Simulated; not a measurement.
# C₄H₁₄OSi₂: a spread of methods and bases, part 2 of 2

Gaussian basis; the settings change from run to run.

## Step 8: r2SCAN50/def2-mTZVPP

Set apart from the defaults: D3(BJ) with three-body dispersion.

Contents of in.yaml:

```yaml
crystal:
  periodic: [false, false, false]
  atoms:
    - {symbol: C, position_ang: [0.409069, 0.944477, 2.300333]}
    - {symbol: Si, position_ang: [0.666879, -0.502351, 1.153759]}
    - {symbol: C, position_ang: [0.638836, -2.117577, 2.075824]}
    - {symbol: O, position_ang: [-0.517880, -0.535177, 0.020900]}
    - {symbol: Si, position_ang: [-1.011867, 0.111312, -1.403325]}
    - {symbol: C, position_ang: [-0.903820, 1.973005, -1.340517]}
    - {symbol: C, position_ang: [0.019342, -0.566500, -2.799617]}
    - {symbol: H, position_ang: [1.193265, 0.981628, 3.061630]}
    - {symbol: H, position_ang: [0.429053, 1.889642, 1.752230]}
    - {symbol: H, position_ang: [-0.554839, 0.869349, 2.810794]}
    - {symbol: H, position_ang: [1.984780, -0.343083, 0.466088]}
    - {symbol: H, position_ang: [-0.321564, -2.259389, 2.578424]}
    - {symbol: H, position_ang: [0.791192, -2.957503, 1.394118]}
    - {symbol: H, position_ang: [1.426822, -2.148341, 2.833162]}
    - {symbol: H, position_ang: [-2.432417, -0.296328, -1.587213]}
    - {symbol: H, position_ang: [-1.493228, 2.373461, -0.512032]}
    - {symbol: H, position_ang: [0.131116, 2.303761, -1.213743]}
    - {symbol: H, position_ang: [-1.283624, 2.414079, -2.266346]}
    - {symbol: H, position_ang: [1.070140, -0.287884, -2.680926]}
    - {symbol: H, position_ang: [-0.039781, -1.657001, -2.834727]}
    - {symbol: H, position_ang: [-0.326071, -0.178976, -3.762115]}
basis:
  gaussian: {orbitals: def2-mTZVPP}
hamiltonian: {xc: {name: r2SCAN50}, dispersion: d3bjatm}
output: {forces: true}
```

On the command line:

```bash
$ dft run in.yaml --threads 2 --pin off --events-out ev --progress --plain --max-ram 32768MiB --backend cpu
```

Output, shortened:

```text
Functional definition: r2SCAN50
  name "r2SCAN50"
  cite "Bursch, Neugebauer, Ehlert & Grimme, J. Chem. Phys. 156, 134105 (2022) doi:10.1063/5.0086040"
  cite "Furness, Kaplan, Ning, Perdew & Sun, J. Phys. Chem. Lett. 11, 8208 (2020) doi:10.1021/acs.jpclett.0c02405"
  cite "Furness, Kaplan, Ning, Perdew & Sun, J. Phys. Chem. Lett. 11, 9248 (2020) doi:10.1021/acs.jpclett.0c03077"
  parent r2scan
[...]
2093 factors; integrals over basis functions are off by at most 1.5e-3 eV
[...]
mean field -22178.81848714 eV, -815.0565460594 hartree, gradient 9.4e-6 eV, S^2 0.000000; 0 other end points of the search recorded, 0 dependent functions left out
[...]
reference -22178.81849608 eV, -815.0565463879 hartree; 37, 37 occupied and 187, 187 virtual orbitals, 2093 factors
Total energy: -22179.02194609 eV, -815.0640230377 hartree
[...]
Atom 11 at    -0.321564    -2.259389     2.578424 Å, force     0.247142     0.030487    -0.127930 eV/Å
Atom 12 at     0.791192    -2.957503     1.394118 Å, force    -0.042951     0.210746     0.173833 eV/Å
Atom 13 at     1.426822    -2.148341     2.833162 Å, force    -0.203793     0.003653    -0.189344 eV/Å
Atom 14 at    -2.432417    -0.296328    -1.587213 Å, force     0.230757     0.068509     0.028215 eV/Å
Atom 15 at    -1.493228     2.373461    -0.512032 Å, force     0.151546    -0.100243    -0.202416 eV/Å
Atom 16 at     0.131116     2.303761    -1.213743 Å, force    -0.256265    -0.076927    -0.029478 eV/Å
Atom 17 at    -1.283624     2.414079    -2.266346 Å, force     0.100825    -0.111724     0.235876 eV/Å
Atom 18 at     1.070140    -0.287884    -2.680926 Å, force    -0.263404    -0.073974    -0.033645 eV/Å
Atom 19 at    -0.039781    -1.657001    -2.834727 Å, force     0.018708     0.276755     0.011167 eV/Å
Atom 20 at    -0.326071    -0.178976    -3.762115 Å, force     0.092081    -0.097268     0.244621 eV/Å
Dipole moment:     0.098743     0.104180     0.029755 e Å
```

Wall time 14 s (2 threads of AMD EPYC 7R13, shared host).

Largest force 0.280 eV/Å, dipole 0.70 D.

## Step 9: PBE-QIDH/def2-mTZVPP

This run has a point charge of 0.50 e beside it.

in.yaml: that of step 8 with these lines changed.

```diff
@@ -25,4 +25,4 @@
 basis:
-  gaussian: {orbitals: def2-mTZVPP}
-hamiltonian: {xc: {name: r2SCAN50}, dispersion: d3bjatm}
+  gaussian: {orbitals: def2-mTZVPP, point_charges: [{charge: 0.50, position_ang: [6.005, 0.140, 0.872]}]}
+hamiltonian: {xc: {name: PBE-QIDH}}
 output: {forces: true}
```

Launched as before.

Output, shortened:

```text
Functional definition: PBE-QIDH
  name "PBE-QIDH"
  cite "Brémond, Sancho-García, Pérez-Jiménez & Adamo, J. Chem. Phys. 141, 031101 (2014) doi:10.1063/1.4890314"
  cite "Perdew, Burke & Ernzerhof, Phys. Rev. Lett. 77, 3865 (1996) doi:10.1103/PhysRevLett.77.3865"
[...]
2093 factors; integrals over basis functions are off by at most 1.5e-3 eV
[...]
mean field -22153.52304224 eV, -814.1269556052 hartree, gradient 6.9e-6 eV, S^2 0.000000; 0 other end points of the search recorded, 0 dependent functions left out
15 core orbitals not correlated: weight in the atoms' cores, before any rotation towards them, 1.000 or more for the frozen orbitals, at most 0.000 for the correlated occupied ones
reference -22153.52305832 eV, -814.1269561960 hartree; 22, 22 occupied and 187, 187 virtual orbitals, 2093 factors
second order -31.46101997 eV of doubles, -0.00000000 eV of singles
[...]
Atom 11 at    -0.321564    -2.259389     2.578424 Å, force     0.155202     0.032607    -0.086481 eV/Å
Atom 12 at     0.791192    -2.957503     1.394118 Å, force    -0.038276     0.111202     0.099197 eV/Å
Atom 13 at     1.426822    -2.148341     2.833162 Å, force    -0.119115    -0.005523    -0.079208 eV/Å
Atom 14 at    -2.432417    -0.296328    -1.587213 Å, force     0.205001     0.051486     0.030961 eV/Å
Atom 15 at    -1.493228     2.373461    -0.512032 Å, force     0.080355    -0.060197    -0.117814 eV/Å
Atom 16 at     0.131116     2.303761    -1.213743 Å, force    -0.143474    -0.032713    -0.021403 eV/Å
Atom 17 at    -1.283624     2.414079    -2.266346 Å, force     0.055006    -0.074597     0.132099 eV/Å
Atom 18 at     1.070140    -0.287884    -2.680926 Å, force    -0.146714    -0.036181    -0.030596 eV/Å
Atom 19 at    -0.039781    -1.657001    -2.834727 Å, force     0.001850     0.156044     0.005100 eV/Å
Atom 20 at    -0.326071    -0.178976    -3.762115 Å, force     0.046173    -0.050417     0.147984 eV/Å
Dipole moment:    -0.047047     0.096284     0.016789 e Å
```

Wall time 28 s (2 threads of AMD EPYC 7R13, shared host).

Largest force 0.334 eV/Å, dipole 0.52 D.

## Step 10: PBE0/6-31G*

This run has unrestricted orbitals, D3(BJ) with three-body dispersion.

in.yaml: that of step 9 with these lines changed.

```diff
@@ -25,4 +25,5 @@
 basis:
-  gaussian: {orbitals: def2-mTZVPP, point_charges: [{charge: 0.50, position_ang: [6.005, 0.140, 0.872]}]}
-hamiltonian: {xc: {name: PBE-QIDH}}
+  gaussian: {orbitals: "6-31G*"}
+magnetization: {spin_polarized: true, initial_magnetization: 0}
+hamiltonian: {xc: {name: PBE0}, dispersion: d3bjatm}
 output: {forces: true}
```

The command is unchanged.

Output, shortened:

```text
Functional definition: PBE0
  name "PBE0"
  cite "Adamo & Barone, J. Chem. Phys. 110, 6158 (1999) doi:10.1063/1.478522"
  cite "Perdew, Burke & Ernzerhof, Phys. Rev. Lett. 77, 3865 (1996) doi:10.1103/PhysRevLett.77.3865"
  parent pbe
[...]
1471 factors; integrals over basis functions are off by at most 1.2e-3 eV
[...]
mean field -22167.12788529 eV, -814.6269243654 hartree, gradient 2.5e-5 eV, S^2 0.000000; 0 other end points of the search recorded, 0 dependent functions left out
[...]
reference -22167.12791272 eV, -814.6269253733 hartree; 37, 37 occupied and 104, 104 virtual orbitals, 1471 factors
Total energy: -22167.58356405 eV, -814.6436702512 hartree
Atom 0 at     0.409069     0.944477     2.300333 Å, force     0.013819     0.037967     0.052664 eV/Å
Atom 1 at     0.666879    -0.502351     1.153759 Å, force     0.321514     0.022355     0.114088 eV/Å
[...]
Atom 11 at    -0.321564    -2.259389     2.578424 Å, force    -0.069703    -0.030338     0.042942 eV/Å
Atom 12 at     0.791192    -2.957503     1.394118 Å, force     0.003426    -0.082170    -0.040231 eV/Å
Atom 13 at     1.426822    -2.148341     2.833162 Å, force     0.060905    -0.023090     0.074977 eV/Å
Atom 14 at    -2.432417    -0.296328    -1.587213 Å, force    -0.057152    -0.011986    -0.017798 eV/Å
Atom 15 at    -1.493228     2.373461    -0.512032 Å, force    -0.035759     0.050734     0.069704 eV/Å
Atom 16 at     0.131116     2.303761    -1.213743 Å, force     0.081216     0.043077     0.014665 eV/Å
Atom 17 at    -1.283624     2.414079    -2.266346 Å, force    -0.025751     0.064115    -0.073409 eV/Å
Atom 18 at     1.070140    -0.287884    -2.680926 Å, force     0.087114     0.010017    -0.001495 eV/Å
Atom 19 at    -0.039781    -1.657001    -2.834727 Å, force     0.014242    -0.087471    -0.013040 eV/Å
Atom 20 at    -0.326071    -0.178976    -3.762115 Å, force    -0.009606     0.023593    -0.097095 eV/Å
Dipole moment:     0.107426     0.118981     0.032475 e Å
```

Wall time 8.5 s (2 threads of AMD EPYC 7R13, shared host).

Largest force 0.342 eV/Å, dipole 0.79 D, ⟨S²⟩ 0.000.

## Step 11: The runs in one table

```
                level  charge  multiplicity               geometry  functions  energy (eV)   time
       r2SCAN/pcseg-2       0             1                relaxed        414   -22181.278   16 s
    B2GP-PLYP/cc-pVTZ       0             3                relaxed        414   -22162.112   37 s
         wPBEh/STO-3G       0             1                relaxed         57   -21907.683  2.7 s
   PBEsol/aug-cc-pVDZ       0             3                 scaled        295   -22102.131   28 s
   r2SCAN50/6-31++G**       1             2                 shaken        225   -22162.058   93 s
rPW86-PBE/def2-mTZVPP       0             1                 shaken        224   -22215.193   17 s
 r2SCAN50/def2-mTZVPP       0             1                relaxed        224   -22179.022   14 s
 PBE-QIDH/def2-mTZVPP       0             1  relaxed, point charge        224   -22164.010   28 s
          PBE0/6-31G*       0             1                relaxed        141   -22167.584  8.5 s
```

## Step 12: Summary of results

This closing draws on all 2 parts.

| quantity | value |
| --- | --- |
| runs | 9 |
| quickest | wPBEh/STO-3G, 2.7 s |
| slowest | r2SCAN50/6-31++G**, 93 s |
| spread of total energies, same state and geometry | 273.6 eV |
| dipole, same state and geometry | 0.70 to 0.79 D |

What this shows: r2SCAN50/6-31++G** took 34 times as long as wPBEh/STO-3G. The jobs differ in tasks and options as well as level. The totals spread over 274 eV; they can't be compared across methods or bases. At the PBE0-D4/def2-TZVP geometry and in the same state, the sound runs without point charges leave forces up to 0.34 eV/Å (PBE0/6-31G*).
